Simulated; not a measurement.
# Sn2Ir: lattice vibrations and screening, part 2 of 2

Aim: for Sn2Ir, find the equilibrium cell, tighten the relaxation for response calculations and compute the phonons at Γ and, if it has a gap, its response to an electric field.

DFT PBEsol, scalar-relativistic, plane waves, PAW.

## (5) Linear response at Γ

File input.yaml:

```yaml
crystal:
  lattice:
    - [0.0, 3.1751092506, 3.1751092506]
    - [3.1751092506, 0.0, 3.1751092506]
    - [3.1751092506, 3.1751092506, 0.0]
  atoms:
    - { symbol: Sn, position: [0.25, 0.25, 0.25] }
    - { symbol: Sn, position: [0.75, 0.75, 0.75] }
    - { symbol: Ir, position: [0.0, 0.0, 0.0] }
basis:
  ecutwfc: 420
kpoints:
  mp_grid: { grid: [12, 12, 12] }
hamiltonian:
  xc: pbesol
scf:
  occupations: { method: fermi_dirac, width: 0.15 }
output:
  eigenvalues: true
phonons:
  method: dfpt
  eigenvectors: true
```

Started as:

```
$ dft run input.yaml --threads 1 --pin off --max-ram 2560MiB --backend cpu --events-out ev --progress --plain --runs-dir out
```

The log of the run:

```text
Warning: RAYON_NUM_THREADS=1 ignored (pool sized by the plan → 1); use --threads N
band count auto-derived: 28 (N_el = 45.0; filled up to band 23; 27 by the electrons, moments and atoms)
zone centre: on kpoints.mp_grid the ground state, and the responses unless they are solved on pairs of k-points, stand on 163 of the mesh's 1728 k-points, reduced under 8 symmetry operations, with k and −k counted as one. Each operation leaves every solved displacement unchanged or reverses it
Engine: dft, x86_64-unknown-linux-gnu
Pseudopotentials: kind: paw
Pseudopotential: Sn, paw, valence charge 14, recommended cutoff 420 eV (normal), Sn.paw
Pseudopotential: Ir, paw, valence charge 17, recommended cutoff 420 eV (normal), Ir.paw
Functional definition: PBEsol
  exchange = pbesol_x
  correlation = pbesol_c
Crystal: 3 atoms, lattice volume = 64.019 Å³
Basis set: ecut = 420 eV, 1243 PW (Γ), exchange–correlation on 64×64×64 points (8 copies of the dense FFT grid, shifted against one another)
Bands: 28, of which v1, the nominal top of the filled ones, is band 23 counted from 1 (22 counted from 0)
Symmetry: 48 space group operations
k-points: 163 of 1728 (irreducible under 8 space group operations, time reversal used)
Non-local potential: Sn, projectors of the file, l = 0: 2, l = 1: 2, l = 2: 2, l = 3: 2
Non-local potential: Ir, projectors of the file, l = 0: 3, l = 1: 2, l = 2: 2, l = 3: 1
PAW form: soft (Blöchl's): semilocal exchange-correlation on the pseudo side does not see the compensation charge
PAW frozen core: Sn, regenerated for the run's functional, and the local potential with it (the file was generated under x = pbe(κ = 0.804, μ = 0.2195149727645171), c = pbe(β = 0.06672455060314922))
PAW frozen core: Ir, regenerated for the run's functional, and the local potential with it (the file was generated under x = pbe(κ = 0.804, μ = 0.2195149727645171), c = pbe(β = 0.06672455060314922))
PAW one-centre angular grid: Sn, 590 points (default); XC on 64 Gauss nodes
PAW one-centre angular grid: Ir, 590 points (default); XC on 64 Gauss nodes
Initial density: superposition of atomic densities (neutral atoms: chi_scale 0, normalization atom), corrected by the library's trained network
Initial wavefunctions: pseudopotential atomic-orbital guess
Functional: x = pbesol(κ = 0.804, μ = 0.12345679012345678), c = pbesol(β = 0.046)
SCF iter   1: F=—  HF=-23699.519216 eV  |F-HF|=—  |Δ(HF+E_count)|=         —  Δρ=3.79e-3  dr2=4.48e-3  ethr=1.77e-3  ⟨swp⟩=5.8  Hψ=19174  notcnv=0
preconditioner: auto → LDOS  [metal: Δε(μ)=0.033 eV  Ē_g=17.425 eV  σ=0.150 eV  W_gap=0.05  n_scr=14 (ndim 8)  ℏωp=28.2 eV  f_vac=0.036  D(μ)=1.31/eV (n_scr^D=8)  β→1.0]
SCF iter   2: F=—  HF=-23699.519447 eV  |F-HF|=—  |Δ(HF+E_count)|=   2.31e-4  Δρ=1.68e-3  dr2=1.32e-3  ethr=9.95e-6  ⟨swp⟩=2.0  Hψ=8911  notcnv=0
SCF iter   3: F=—  HF=-23699.518540 eV  |F-HF|=—  |Δ(HF+E_count)|=   9.07e-4  Δρ=3.11e-4  dr2=3.68e-5  ethr=2.94e-6  ⟨swp⟩=2.0  Hψ=7569  notcnv=0
SCF iter   4: F=—  HF=-23699.518537 eV  |F-HF|=—  |Δ(HF+E_count)|=   3.48e-6  Δρ=4.52e-5  dr2=1.18e-6  ethr=8.18e-8  ⟨swp⟩=2.0  Hψ=7593  notcnv=0
SCF iter   5: F=—  HF=-23699.518536 eV  |F-HF|=—  |Δ(HF+E_count)|=   3.85e-7  Δρ=1.35e-5  dr2=1.45e-7  ethr=2.61e-9  ⟨swp⟩=2.1  Hψ=8145  notcnv=0
SCF iter   6: F=—  HF=-23699.518536 eV  |F-HF|=—  |Δ(HF+E_count)|=   1.07e-8  Δρ=1.40e-6  dr2=9.14e-10  ethr=3.21e-10  ⟨swp⟩=2.0  Hψ=5616  notcnv=0
SCF iter   7: F=—  HF=-23699.518536 eV  |F-HF|=—  |Δ(HF+E_count)|=  3.97e-10  Δρ=1.90e-7  dr2=1.43e-11  ethr=2.03e-12  ⟨swp⟩=2.3  Hψ=8292  notcnv=0
SCF iter   8: F=-23699.518536 eV  HF=-23699.518536 eV  |F-HF|=3.64e-12  |Δ(HF+E_count)|=    0.00e0  Δρ=2.32e-8  dr2=2.15e-13  ethr=1.00e-12  ⟨swp⟩=5.6  Hψ=18575  notcnv=0
SCF 1 converged in 8 iterations: F = -23699.518536 eV  dr2 = 2.15e-13
DFPT response loops at Γ: preconditioner auto → Kerker (q_TF=auto, 2.573 Å⁻¹) (partly filled bands, converged f_vac=0.035); β = 1.00, the filter's whole step (`scf.mixing.beta` (0.50) is not read by the response loops under this deck's `scf.mixing.preconditioner`; to damp them name `kerker` or `kerker_dos`, under which they read `scf.mixing.beta`, and type it under 1.00, their step now; both keys bind the ground state too); Broyden in place of MSR1
SCF converged after 8 iterations
Free energy (F): -23699.518536 eV
Harris-Foulkes:  -23699.518536 eV  (|F-HF|=3.64e-12)
Internal energy: -23699.422470 eV  (E = F + TS)
E sigma→0 (E₀):  -23699.470503 eV
Entropy (-TS):   -0.096066 eV (-32.022 meV/atom)
Fermi energy:    14.540113 eV
--- Per-component energies (eV) ---
  E_band       = -311.956806
  E_kinetic    = 1003.030622
  E_local      = -3276.309031  (includes V_loc(G=0)·N_el)
  E_nonlocal   = 17.441826
  E_hartree    = 1696.242484
  E_xc         = -1025.177775
  E_vxc        = -494.359364  (∫ρ·V_xc dr)
  E_paw        = -17225.546288  (= ΣΔE_a)
  E_vpaw       = -954.245894  (= ΣTr[D̂ρ^β])
  E_aug_tail   = 0.000061  (compensation charges beyond the density's cutoff)
  E_ewald      = -4889.939333
  E_core_change = 0.834964  (= ΣΔE_core)
  E_smearing   = -0.096066  (= −TS)
  E_closure    = 0.000000  (closes the sum)
  Σ components = -23699.518536   (vs F -23699.518536, Δ=0.00e0)
--- Band table (eV; the first three rows and the last of 163) ---
  k-point 0: bands = ["-77.0043", "-33.9148", "-33.9148", "-33.9148", "-6.9061", "-6.9061", "-6.7884", "-6.7884", "-6.7884", "-6.6302", "-6.6302", "-6.6302", "-6.4970", "-6.4970", "3.0015", "10.1534", "10.1534", "10.1534", "12.2899", "12.4040", "12.4040", "18.1237", "18.1237", "18.1237", "18.4494", "18.4494", "18.4494", "19.0964"]
  k-point 1: bands = ["-77.0043", "-33.9149", "-33.9148", "-33.9148", "-6.8992", "-6.8992", "-6.7880", "-6.7857", "-6.7857", "-6.6327", "-6.6327", "-6.6316", "-6.5042", "-6.5042", "3.0875", "9.7899", "10.1978", "10.1978", "12.3701", "12.3701", "12.6984", "16.7529", "17.5691", "17.5691", "18.5279", "18.6322", "18.6322", "19.4334"]
  k-point 2: bands = ["-77.0043", "-33.9152", "-33.9149", "-33.9149", "-6.8791", "-6.8791", "-6.7853", "-6.7776", "-6.7776", "-6.6401", "-6.6401", "-6.6369", "-6.5254", "-6.5254", "3.3426", "9.0843", "10.3205", "10.3205", "12.2925", "12.2925", "13.4593", "15.2413", "16.7953", "16.7953", "18.0943", "18.6758", "18.6758", "19.7214"]
  k-point 162: bands = ["-77.0043", "-33.9157", "-33.9157", "-33.9151", "-6.8125", "-6.8125", "-6.7754", "-6.7533", "-6.7037", "-6.7037", "-6.6726", "-6.6539", "-6.5966", "-6.5966", "6.8248", "6.8248", "8.8528", "9.6657", "12.0401", "12.0401", "12.0736", "12.5268", "13.7255", "17.9004", "17.9004", "19.9828", "20.3774", "21.6907"]
--- Phonons (Γ-DFPT): 2 representative perturbations + reference, on 163 of 1728 k-points (Σ response iterations 6) ---
  k mesh reduced under 8 symmetry operations, with k and −k counted as one. Each operation leaves every solved displacement unchanged or reverses it
  ASR residual: 7.431e-4 → 0.000e0 eV/Å²; symmetrization residual: 3.893e-5 eV/Å²
  ASR residual per site (eV/Å²): 8.55e-5 8.55e-5 7.43e-4
  Γ frequencies (cm⁻¹): 0.00 0.00 0.00 143.90 143.90 143.90 149.16 149.16 149.16
  non-analytic LO–TO correction: not included (Born effective charges unavailable; polar crystals: no LO–TO splitting at Γ)
```

It took 48 s on 1 thread of an x86-64 CPU, shared host; peak memory 1.2 GiB.

Optical levels at the zone centre, without the three acoustic modes (i: imaginary):

```
cm⁻¹   meV  modes
 144  17.8      3
 149  18.5      3
```

Displacements in the lowest optical mode (144 cm⁻¹), eigenvector over the root of the mass, scaled so that the longest move is 1. It is one member of a degenerate level, so its direction within the level is arbitrary.

```
atom      x      y      z
 Sn1   0.02  -0.53  -0.61
 Sn2   0.02  -0.53  -0.61
 Ir3  -0.02   0.66   0.75
```

Displacements in the highest mode (149 cm⁻¹), eigenvector over the root of the mass, scaled so that the longest move is 1. It is one member of a degenerate level, so its direction within the level is arbitrary.

```
atom      x      y      z
 Sn1   0.17   0.98   0.01
 Sn2  -0.17  -0.98  -0.01
 Ir3   0.00   0.00   0.00
```

## (6) What came out

The summary covers parts 1 to 2. Changes of volume or cell count from the first structure of part 1.

```
                                                               quantity                                                                      value
                                            relaxed cell (conventional)  a = 6.350 Å, b = 6.350 Å, c = 6.350 Å, α = 90.00°, β = 90.00°, γ = 90.00°
                                                   space group (0.01 Å)                                                            Fm-3m (No. 225)
                                                                 volume                                                              21.34 Å³/atom
formation energy (elements from runs with the same settings, not shown)                                                              -0.29 eV/atom
                                                     optical modes at Γ                                                            144 to 149 cm⁻¹
```

**Reading.** Relaxation raised the volume by 0.6 %. All optical modes at Γ are real, so no distortion that keeps the cell lowers the energy to second order; that says nothing of other wave vectors. The runs treat Ir without spin-orbit coupling. For a metal these values are sensitive to the k mesh.
